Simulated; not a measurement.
# The nickel atom (triplet): density functionals in def2-TZVPP

What do functionals of several rungs give for the nickel atom (triplet)?

Program: an electronic-structure code, Gaussian basis. Level of theory: def2-TZVPP, all electrons in the functionals, frozen cores in the correlation of double hybrids and RPA. These are calculated values, not measurements.

Plan: SPW92, PBE, BLYP, revPBE, r2SCAN, B97M-V, PBE0, B3LYP, r2SCANh, r2SCAN0, BHLYP, CAM-B3LYP, wB97X-V, wB97M-V, HSE06, B2PLYP, PBE-QIDH, RPA-PBE.

**1. The atom**

A free atom, in its lowest state of this spin that the program finds.

1 atom, charge 0, spin multiplicity 3.

No dispersion term is added; B97M-V, wB97X-V, wB97M-V hold VV10 nonlocal correlation. B3LYP takes the VWN-RPA correlation. HSE06 is the plane-wave form.

**2. SPW92 (unrestricted)**

Input file in.yaml:

```yaml
crystal:
  periodic: [false, false, false]
  atoms:
    - {symbol: Ni, position_ang: [0.000000, 0.000000, 0.000000]}
basis:
  gaussian: {orbitals: def2-TZVPP}
magnetization: {spin_polarized: true, initial_magnetization: 2}
hamiltonian: {xc: {name: SPW92}}
```

Started as:

```
$ dft run in.yaml --threads 1 --pin off --events-out ev --progress --plain --max-ram 2393MiB
```

The program printed:

```text
Functional definition: SPW92
  name "SPW92"
  cite "Dirac, Proc. Camb. Phil. Soc. 26, 376 (1930) doi:10.1017/S0305004100016108"
  cite "Slater, Phys. Rev. 81, 385 (1951) doi:10.1103/PhysRev.81.385"
  cite "Perdew & Wang, Phys. Rev. B 45, 13244 (1992) doi:10.1103/PhysRevB.45.13244"
  exchange = slater_x
  correlation = pw_c
483 factors; their error is unknown
mean field evaluation 1: about -40965.2983 eV, gradient 5.0e1 eV
mean field evaluation 2: about -40526.5812 eV, gradient 3.2e2 eV
mean field evaluation 4: about -40962.5983 eV, gradient 5.3e1 eV
mean field evaluation 8: about -40969.5312 eV, gradient 9.1e0 eV
mean field evaluation 16: about -40969.6291 eV, gradient 9.2e-2 eV
mean field evaluation 32: about -40969.6293 eV, gradient 5.0e-5 eV
mean field evaluation 64: about -40969.6293 eV, gradient 2.3e-4 eV
mean field evaluation 96: about -40969.6196 eV, gradient 1.6e-2 eV
mean field evaluation 128: about -40964.5454 eV, gradient 4.4e1 eV
mean field evaluation 160: about -40969.6293 eV, gradient 1.1e-2 eV
mean field evaluation 192: about -40969.6298 eV, gradient 6.0e-2 eV
mean field evaluation 224: about -40969.4895 eV, gradient 2.9e0 eV
mean field -40969.62933214 eV, -1505.6061077441 hartree, gradient 7.1e-6 eV, S^2 2.000111; 10 other end points of the search recorded, 0 dependent functions left out
reference -40969.62935633 eV, -1505.6061086329 hartree; 15, 13 occupied and 49, 51 virtual orbitals, 483 factors
Total energy: -40969.62935633 eV, -1505.6061086329 hartree
```

It took 8.5 s on 1 thread of AMD EPYC 7R43, shared host.

From the report: ⟨S²⟩ of the determinant 2.000 (pure triplet: 2.00).

**3. PBE (unrestricted)**

Edit in.yaml of step 2 so:

```diff
@@ -7,2 +7,3 @@
 magnetization: {spin_polarized: true, initial_magnetization: 2}
-hamiltonian: {xc: {name: SPW92}}
+hamiltonian: {xc: {name: PBE}}
+output: {orbitals: {seedname: orbitals}}
```

Same command.

The program printed (excerpt; [...] marks lines left out):

```text
Functional definition: PBE
  name "PBE"
  cite "Perdew, Burke & Ernzerhof, Phys. Rev. Lett. 77, 3865 (1996) doi:10.1103/PhysRevLett.77.3865"
  parent pbe
[...]
483 factors; their error is unknown
[...]
mean field -41035.85788143 eV, -1508.0399620392 hartree, gradient 1.7e-6 eV, S^2 2.000482; 13 other end points of the search recorded, 0 dependent functions left out
reference -41035.85790952 eV, -1508.0399630715 hartree; 15, 13 occupied and 49, 51 virtual orbitals, 483 factors
Total energy: -41035.85790952 eV, -1508.0399630715 hartree
```

Wall time 22 s (1 thread of AMD EPYC 7R43, shared host).

From the report: ⟨S²⟩ of the determinant 2.000 (pure triplet: 2.00).

**4. BLYP (unrestricted)**

Edit in.yaml of step 3 so:

```diff
@@ -7,3 +7,2 @@
 magnetization: {spin_polarized: true, initial_magnetization: 2}
-hamiltonian: {xc: {name: PBE}}
-output: {orbitals: {seedname: orbitals}}
+hamiltonian: {xc: {name: BLYP}}
```

Launched as before.

The program printed (excerpt; [...] marks lines left out):

```text
Functional definition: BLYP
  name "BLYP"
  cite "Becke, Phys. Rev. A 38, 3098 (1988) doi:10.1103/PhysRevA.38.3098"
  cite "Lee, Yang & Parr, Phys. Rev. B 37, 785 (1988) doi:10.1103/PhysRevB.37.785"
[...]
483 factors; their error is unknown
[...]
mean field -41045.00632694 eV, -1508.3761612106 hartree, gradient 3.3e-6 eV, S^2 2.000576; 14 other end points of the search recorded, 0 dependent functions left out
reference -41045.00651768 eV, -1508.3761682202 hartree; 15, 13 occupied and 49, 51 virtual orbitals, 483 factors
Total energy: -41045.00651768 eV, -1508.3761682202 hartree
```

Run time: 22 s. Hardware: 1 thread of AMD EPYC 7R43, shared host.

From the report: ⟨S²⟩ of the determinant 2.001 (pure triplet: 2.00).

**5. revPBE (unrestricted)**

Edit in.yaml of step 4 so:

```diff
@@ -7,2 +7,2 @@
 magnetization: {spin_polarized: true, initial_magnetization: 2}
-hamiltonian: {xc: {name: BLYP}}
+hamiltonian: {xc: {name: revPBE}}
```

The command is unchanged.

The program printed (excerpt; [...] marks lines left out):

```text
Functional definition: revPBE
  name "revPBE"
  cite "Zhang & Yang, Phys. Rev. Lett. 80, 890 (1998) doi:10.1103/PhysRevLett.80.890"
  cite "Perdew, Burke & Ernzerhof, Phys. Rev. Lett. 77, 3865 (1996) doi:10.1103/PhysRevLett.77.3865"
[...]
483 factors; their error is unknown
[...]
mean field -41039.85444816 eV, -1508.1868331574 hartree, gradient 2.2e-6 eV, S^2 2.000653; 13 other end points of the search recorded, 0 dependent functions left out
reference -41039.85448231 eV, -1508.1868344123 hartree; 15, 13 occupied and 49, 51 virtual orbitals, 483 factors
Total energy: -41039.85448231 eV, -1508.1868344123 hartree
```

It took 17 s on 1 thread of AMD EPYC 7R43, shared host.

From the report: ⟨S²⟩ of the determinant 2.001 (pure triplet: 2.00).

**6. r2SCAN (unrestricted)**

Edit in.yaml of step 5 so:

```diff
@@ -7,2 +7,2 @@
 magnetization: {spin_polarized: true, initial_magnetization: 2}
-hamiltonian: {xc: {name: revPBE}}
+hamiltonian: {xc: {name: r2SCAN}}
```

Same command.

The program printed (excerpt; [...] marks lines left out):

```text
Functional definition: r2SCAN
  name "r2SCAN"
  cite "Furness, Kaplan, Ning, Perdew & Sun, J. Phys. Chem. Lett. 11, 8208 (2020) doi:10.1021/acs.jpclett.0c02405"
  cite "Furness, Kaplan, Ning, Perdew & Sun, J. Phys. Chem. Lett. 11, 9248 (2020) doi:10.1021/acs.jpclett.0c03077"
  parent r2scan
[...]
483 factors; their error is unknown
[...]
mean field -41041.75632253 eV, -1508.2567257513 hartree, gradient 2.2e-6 eV, S^2 2.003998; 22 other end points of the search recorded, 0 dependent functions left out
reference -41041.75633696 eV, -1508.2567262815 hartree; 15, 13 occupied and 49, 51 virtual orbitals, 483 factors
Total energy: -41041.75633696 eV, -1508.2567262815 hartree
```

It took 62 s on 1 thread of AMD EPYC 7R43, shared host.

From the report: ⟨S²⟩ of the determinant 2.004 (pure triplet: 2.00).

**7. B97M-V (unrestricted)**

Edit in.yaml of step 6 so:

```diff
@@ -7,2 +7,2 @@
 magnetization: {spin_polarized: true, initial_magnetization: 2}
-hamiltonian: {xc: {name: r2SCAN}}
+hamiltonian: {xc: {name: B97M-V}}
```

The command is unchanged.

The program printed (excerpt; [...] marks lines left out):

```text
Functional definition: B97M-V
  name "B97M-V"
  cite "Mardirossian & Head-Gordon, J. Chem. Phys. 142, 074111 (2015) doi:10.1063/1.4907719"
  cite "Becke, J. Chem. Phys. 107, 8554 (1997) doi:10.1063/1.475007"
  cite "Vydrov & Van Voorhis, J. Chem. Phys. 133, 244103 (2010) doi:10.1063/1.3521275"
  # Of w^i u^j: cxij and so on, Table III.
[...]
  gx(w, u) = cx00 + cx01*u + cx02*u^2 + (cx10 + cx11*u)*w
  gss(w, u) = css00 + css02*u^2 + css10*w + (css32*w^3 + css42*w^4)*u^2
  gos(w, u) = cos00 + cos01*u + cos03*u^3 + cos10*w + cos32*w^3*u^2
[...]
      + integral(e_c_pw_mod_opposite_spin*gos(b97_w_opposite, b97_u_opposite)) + vv10(b, c)
483 factors; their error is unknown
[...]
mean field -41033.58020533 eV, -1507.9562589861 hartree, gradient 9.6e-6 eV, S^2 2.003338; 7 other end points of the search recorded, 0 dependent functions left out
reference -41033.58024175 eV, -1507.9562603247 hartree; 15, 13 occupied and 49, 51 virtual orbitals, 483 factors
Total energy: -41033.58024175 eV, -1507.9562603247 hartree
```

Run time: 47 s. Hardware: 1 thread of AMD EPYC 7R43, shared host.

From the report: ⟨S²⟩ of the determinant 2.003 (pure triplet: 2.00).

**8. PBE0 (unrestricted)**

Edit in.yaml of step 7 so:

```diff
@@ -7,2 +7,3 @@
 magnetization: {spin_polarized: true, initial_magnetization: 2}
-hamiltonian: {xc: {name: B97M-V}}
+hamiltonian: {xc: {name: PBE0}}
+output: {orbitals: {seedname: orbitals}}
```

Launched as before.

The program printed (excerpt; [...] marks lines left out):

```text
Functional definition: PBE0
  name "PBE0"
  cite "Adamo & Barone, J. Chem. Phys. 110, 6158 (1999) doi:10.1063/1.478522"
  cite "Perdew, Burke & Ernzerhof, Phys. Rev. Lett. 77, 3865 (1996) doi:10.1103/PhysRevLett.77.3865"
  parent pbe
[...]
560 factors; their error is unknown
[...]
mean field -41035.88337231 eV, -1508.0408988117 hartree, gradient 5.3e-6 eV, S^2 2.000392; 13 other end points of the search recorded, 0 dependent functions left out
reference -41035.88339458 eV, -1508.0408996301 hartree; 15, 13 occupied and 49, 51 virtual orbitals, 560 factors
Total energy: -41035.88339458 eV, -1508.0408996301 hartree
```

Run time: 17 s. Hardware: 1 thread of AMD EPYC 7R43, shared host.

From the report: ⟨S²⟩ of the determinant 2.000 (pure triplet: 2.00).

**9. B3LYP (unrestricted)**

Edit in.yaml of step 8 so:

```diff
@@ -7,3 +7,2 @@
 magnetization: {spin_polarized: true, initial_magnetization: 2}
-hamiltonian: {xc: {name: PBE0}}
-output: {orbitals: {seedname: orbitals}}
+hamiltonian: {xc: {name: B3LYP}}
```

Same command.

The program printed (excerpt; [...] marks lines left out):

```text
Functional definition: B3LYP
  name "B3LYP"
  cite "Stephens, Devlin, Chabalowski & Frisch, J. Phys. Chem. 98, 11623 (1994) doi:10.1021/j100096a001"
  cite "Becke, Phys. Rev. A 38, 3098 (1988) doi:10.1103/PhysRevA.38.3098"
  cite "Lee, Yang & Parr, Phys. Rev. B 37, 785 (1988) doi:10.1103/PhysRevB.37.785"
  cite "Vosko, Wilk & Nusair, Can. J. Phys. 58, 1200 (1980) doi:10.1139/p80-159"
[...]
530 factors; their error is unknown
[...]
mean field -41043.72420822 eV, -1508.3290442167 hartree, gradient 4.5e-6 eV, S^2 2.000266; 14 other end points of the search recorded, 0 dependent functions left out
reference -41043.72435387 eV, -1508.3290495693 hartree; 15, 13 occupied and 49, 51 virtual orbitals, 530 factors
Total energy: -41043.72435387 eV, -1508.3290495693 hartree
```

It took 21 s on 1 thread of AMD EPYC 7R43, shared host.

From the report: ⟨S²⟩ of the determinant 2.000 (pure triplet: 2.00).

**10. r2SCANh (unrestricted)**

Edit in.yaml of step 9 so:

```diff
@@ -7,2 +7,2 @@
 magnetization: {spin_polarized: true, initial_magnetization: 2}
-hamiltonian: {xc: {name: B3LYP}}
+hamiltonian: {xc: {name: r2SCANh}}
```

Same command.

The program printed (excerpt; [...] marks lines left out):

```text
Functional definition: r2SCANh
  name "r2SCANh"
  cite "Bursch, Neugebauer, Ehlert & Grimme, J. Chem. Phys. 156, 134105 (2022) doi:10.1063/5.0086040"
  cite "Furness, Kaplan, Ning, Perdew & Sun, J. Phys. Chem. Lett. 11, 8208 (2020) doi:10.1021/acs.jpclett.0c02405"
  cite "Furness, Kaplan, Ning, Perdew & Sun, J. Phys. Chem. Lett. 11, 9248 (2020) doi:10.1021/acs.jpclett.0c03077"
  parent r2scan
[...]
486 factors; their error is unknown
[...]
mean field -41041.23076632 eV, -1508.2374119170 hartree, gradient 3.4e-6 eV, S^2 2.003568; 19 other end points of the search recorded, 0 dependent functions left out
reference -41041.23077992 eV, -1508.2374124166 hartree; 15, 13 occupied and 49, 51 virtual orbitals, 486 factors
Total energy: -41041.23077992 eV, -1508.2374124166 hartree
```

Wall time 71 s (1 thread of AMD EPYC 7R43, shared host).

From the report: ⟨S²⟩ of the determinant 2.004 (pure triplet: 2.00).

**11. r2SCAN0 (unrestricted)**

Edit in.yaml of step 10 so:

```diff
@@ -7,2 +7,2 @@
 magnetization: {spin_polarized: true, initial_magnetization: 2}
-hamiltonian: {xc: {name: r2SCANh}}
+hamiltonian: {xc: {name: r2SCAN0}}
```

Launched as before.

The program printed (excerpt; [...] marks lines left out):

```text
Functional definition: r2SCAN0
  name "r2SCAN0"
  cite "Bursch, Neugebauer, Ehlert & Grimme, J. Chem. Phys. 156, 134105 (2022) doi:10.1063/5.0086040"
  cite "Furness, Kaplan, Ning, Perdew & Sun, J. Phys. Chem. Lett. 11, 8208 (2020) doi:10.1021/acs.jpclett.0c02405"
  cite "Furness, Kaplan, Ning, Perdew & Sun, J. Phys. Chem. Lett. 11, 9248 (2020) doi:10.1021/acs.jpclett.0c03077"
  parent r2scan
[...]
560 factors; their error is unknown
[...]
mean field -41040.56445773 eV, -1508.2129255280 hartree, gradient 8.8e-6 eV, S^2 2.003916; 11 other end points of the search recorded, 0 dependent functions left out
reference -41040.56446913 eV, -1508.2129259466 hartree; 15, 13 occupied and 49, 51 virtual orbitals, 560 factors
Total energy: -41040.56446913 eV, -1508.2129259466 hartree
```

It took 27 s on 1 thread of AMD EPYC 7R43, shared host.

From the report: ⟨S²⟩ of the determinant 2.004 (pure triplet: 2.00).

(Part 1 of 2 ends here.)
